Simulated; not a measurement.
# SnSe (Fm-3m): calculation of the elastic constants

What are the elastic constants of SnSe (Fm-3m), and is the cell stable? A script is to give a calculation of the elastic constants; the system is SnSe (Fm-3m).

All numbers are computed with the Python package of the program. Level of theory: DFT LDA, plane waves, PAW.

## (1) The system

The structure is cubic, space group Fm-3m (No. 225). The conventional cell has a = 6.020 Å, b = 6.020 Å, c = 6.020 Å, α = 90.00°, β = 90.00°, γ = 90.00°. Around Sn (site symmetry m-3m) lie 6 Se at 3.01 Å. Se (site symmetry m-3m) is surrounded by 6 Sn at 3.01 Å.

No structure file is read: the coordinates are typed or built in the script.

## (2) Script

The input, elastic.py:

```python
# -*- coding: utf-8 -*-
"""Elastic constants of SnSe."""

from dataclasses import replace
import logging
import sys
import warnings

import dft as az
import numpy as np

logging.basicConfig(stream=sys.stdout, format="%(levelname)s %(message)s")
log = logging.getLogger("calc")
log.setLevel(logging.INFO)

warnings.simplefilter("ignore", az.DeckWarning)

system = (
    az.Lattice.of((0.0, 3.01, 3.01), (3.01, 0.0, 3.01), (3.01, 3.01, 0.0))
    .atom("Sn", (0.0, 0.0, 0.0))
    .atom("Se", (0.5, 0.5, 0.5))
)

model = (
    system.calculation()
    .functional(az.Functional.LDA)
    .basis(41 * az.Ry)
    .occupations(az.OccupationsMethod.FIXED)
    .kpoints(8, 8, 8)
)
# first bring the cell to zero stress
rest = model.relax(cell=True).run().lattice
relaxed = az.Crystal(lattice=az.Lattice.of(rest.cell_ang))
for site in rest.sites:
    relaxed = relaxed.atom(site.symbol, site.position_frac)
model = replace(model, crystal=relaxed)
log.info("relaxed volume {:.3f} A^3".format(abs(np.linalg.det(rest.cell_ang))))
outcome = model.elastic(az.ElasticMode.CLAMPED_ION).run()
elastic = outcome.elastic

print(np.array2string(np.round(elastic.c_gpa, 1) + 0.0, suppress_small=True))
print("Voigt stress of the unstrained cell (GPa, tension positive):", np.round(elastic.sigma0_gpa, 3) + 0.0)
print("smallest eigenvalue of C:", round(elastic.stability.min_eigenvalue_gpa, 1), "GPa; tensor positive definite:", elastic.stability.min_eigenvalue_gpa > 0)
# averaged moduli need a positive definite tensor
if elastic.stability.min_eigenvalue_gpa > 0:
    m = elastic.moduli
    anisotropy = 5 * m.g_voigt_gpa / m.g_reuss_gpa + m.k_voigt_gpa / m.k_reuss_gpa - 6
    log.info(f"Voigt K {m.k_voigt_gpa:.1f} G {m.g_voigt_gpa:.1f}; Reuss K {m.k_reuss_gpa:.1f} G {m.g_reuss_gpa:.1f}; universal anisotropy index {anisotropy:.3f}")
    S = np.linalg.inv(elastic.c_gpa)
    print("Young modulus along x, y, z (GPa):", np.round(1 / np.diag(S)[:3], 1))
    print("linear compressibility along x, y, z (1/TPa):", np.round(1000 * S[:3, :3].sum(axis=1), 2))
```

## (3) The calls as engine input

The package turns the script's settings into the engine's input (first run):

```yaml
crystal:
  lattice:
    - [0.0, 3.01, 3.01]
    - [3.01, 0.0, 3.01]
    - [3.01, 3.01, 0.0]
  atoms:
    - { symbol: Sn, position: [0.0, 0.0, 0.0] }
    - { symbol: Se, position: [0.5, 0.5, 0.5] }
basis:
  ecutwfc: 557.833418042754
kpoints:
  mp_grid:
    grid: [8, 8, 8]
hamiltonian:
  xc: lda
scf:
  occupations:
    method: fixed
relax:
  cell: {}
```

## (4) The run

On the command line:

```
python elastic.py
```

Output:

```text
INFO relaxed volume 51.163 A^3
[[156.7  12.   12.    0.    0.    0. ]
 [ 12.  156.7  12.    0.    0.    0. ]
 [ 12.   12.  156.7   0.    0.    0. ]
 [  0.    0.    0.   19.5   0.    0. ]
 [  0.    0.    0.    0.   19.5   0. ]
 [  0.    0.    0.    0.    0.   19.5]]
Voigt stress of the unstrained cell (GPa, tension positive): [0.01 0.01 0.01 0.   0.   0.  ]
smallest eigenvalue of C: 19.5 GPa; tensor positive definite: True
INFO Voigt K 60.3 G 40.6; Reuss K 60.3 G 27.5; universal anisotropy index 2.383
Young modulus along x, y, z (GPa): [155. 155. 155.]
linear compressibility along x, y, z (1/TPa): [5.53 5.53 5.53]
```

It took 50 s on 1 thread of Arm Neoverse V2, shared host; peak memory 0.51 GiB.

## (5) Inputs of later runs

The engine's inputs for the other runs:

Run 2, against run 1:

```diff
@@ -3,3 +3,3 @@
-    - [0.0, 3.01, 3.01]
-    - [3.01, 0.0, 3.01]
-    - [3.01, 3.01, 0.0]
+    - [1.4139657679245286e-33, 2.946521180105393, 2.946521180105393]
+    - [2.946521180105393, 2.585901277898509e-33, 2.946521180105393]
+    - [2.946521180105393, 2.946521180105393, 7.643058049343383e-34]
@@ -7 +7 @@
-    - { symbol: Sn, position: [0.0, 0.0, 0.0] }
+    - { symbol: Sn, position: [2.932617578664311e-35, -2.266113583513689e-35, -2.7993167796345503e-35] }
@@ -19,2 +19,2 @@
-relax:
-  cell: {}
+elastic:
+  mode: clamped_ion
```

A comment line of the script is reworded here; the code is as run.

## (6) The engine's runs

From the records of these 2 runs:

| run | kind of run | energy from run 1 (meV/atom) | final volume (Å³/atom) | pressure (GPa) | gap on the mesh (eV) | SCF cycles in all | CPU time (s) |
| --- | --- | --- | --- | --- | --- | --- | --- |
| 1 | relaxation | 0.00 | 25.58 | -0.01 | 0.78 | 26 | 9.3 |
| 2 | elastic constants | 0.00 | 25.58 | -0.01 | 0.78 | 52 | 40 |

## (7) How the relaxation of run 1 went

Step by step:

| step | energy from step 1 (eV/cell) | largest force component (eV/Å) | pressure (GPa) | volume (Å³) |
| --- | --- | --- | --- | --- |
| 1 | 0.0000 | 0.0000 | -3.36 | 54.54 |
| 2 | -0.0283 | 0.0000 | 2.00 | 49.59 |
| 3 | -0.0376 | 0.0000 | -0.21 | 51.33 |
| 4 | -0.0378 | 0.0000 | -0.01 | 51.16 |
| 5 | -0.0376 | 0.0000 | -0.01 | 51.16 |

Step 1 is the start. Step 5 repeats the geometry before it on a plane-wave basis chosen anew for that cell, so its energy need not be comparable with the rows above.

Lengths and angles in the start's conventional setting:

|  | before | after | change |
| --- | --- | --- | --- |
| a (Å) | 6.020 | 5.893 | -2.1 % |
| b (Å) | 6.020 | 5.893 | -2.1 % |
| c (Å) | 6.020 | 5.893 | -2.1 % |
| volume (Å³/atom) | 27.27 | 25.58 | -6.2 % |
| shortest distance (Å) | 3.010 | 2.947 | -2.1 % |
| space group (0.01 Å) | Fm-3m | Fm-3m | same |

Forces and stress were held to the start's 48 operations: a distortion of lower symmetry was not tested.

## (8) The elastic tensor

C in GPa, Voigt order xx yy zz yz xz xy:

```
156.7  12.0  12.0   0.0   0.0   0.0
 12.0 156.7  12.0   0.0   0.0   0.0
 12.0  12.0 156.7   0.0   0.0   0.0
  0.0   0.0   0.0  19.5   0.0   0.0
  0.0   0.0   0.0   0.0  19.5   0.0
  0.0   0.0   0.0   0.0   0.0  19.5
```

Its eigenvalues (GPa): 19.5, 19.5, 19.5, 144.7, 144.7, 180.8.

## (9) Results

```
                                                  quantity                                                                      value
                                             runs compared                                                                          2
                          moves of the relaxation of run 1                                                                          3
energy gained in run 1 (ahead of the last change of basis)                                                              18.9 meV/atom
                     last largest force component of run 1                                                                0.0000 eV/Å
                        relaxed conventional cell of run 1  a = 5.893 Å, b = 5.893 Å, c = 5.893 Å, α = 90.00°, β = 90.00°, γ = 90.00°
                           space group at the end of run 1                                                                      Fm-3m
                                       bulk modulus (Hill)                                                                   60.3 GPa
                                      shear modulus (Hill)                                                                   34.1 GPa
                                     least eigenvalue of C                                                                   19.5 GPa
```

The dearest, run 2 (elastic constants), took some 4.3 times as long as run 1 (relaxation). In run 1, over 3 moves the cell shrank by 6.2 % in volume, and the space group stayed Fm-3m. All eigenvalues of C are positive, so the cell resists every small strain. The ratio K/G is 1.77, on the ductile side of Pugh's 1.75. Reading the output:
- A positive definite tensor excludes instabilities under uniform strain alone; phonons elsewhere in the zone can still be imaginary.
- The constants belong to the cell that was strained; where it wasn't relaxed first it may be under stress.
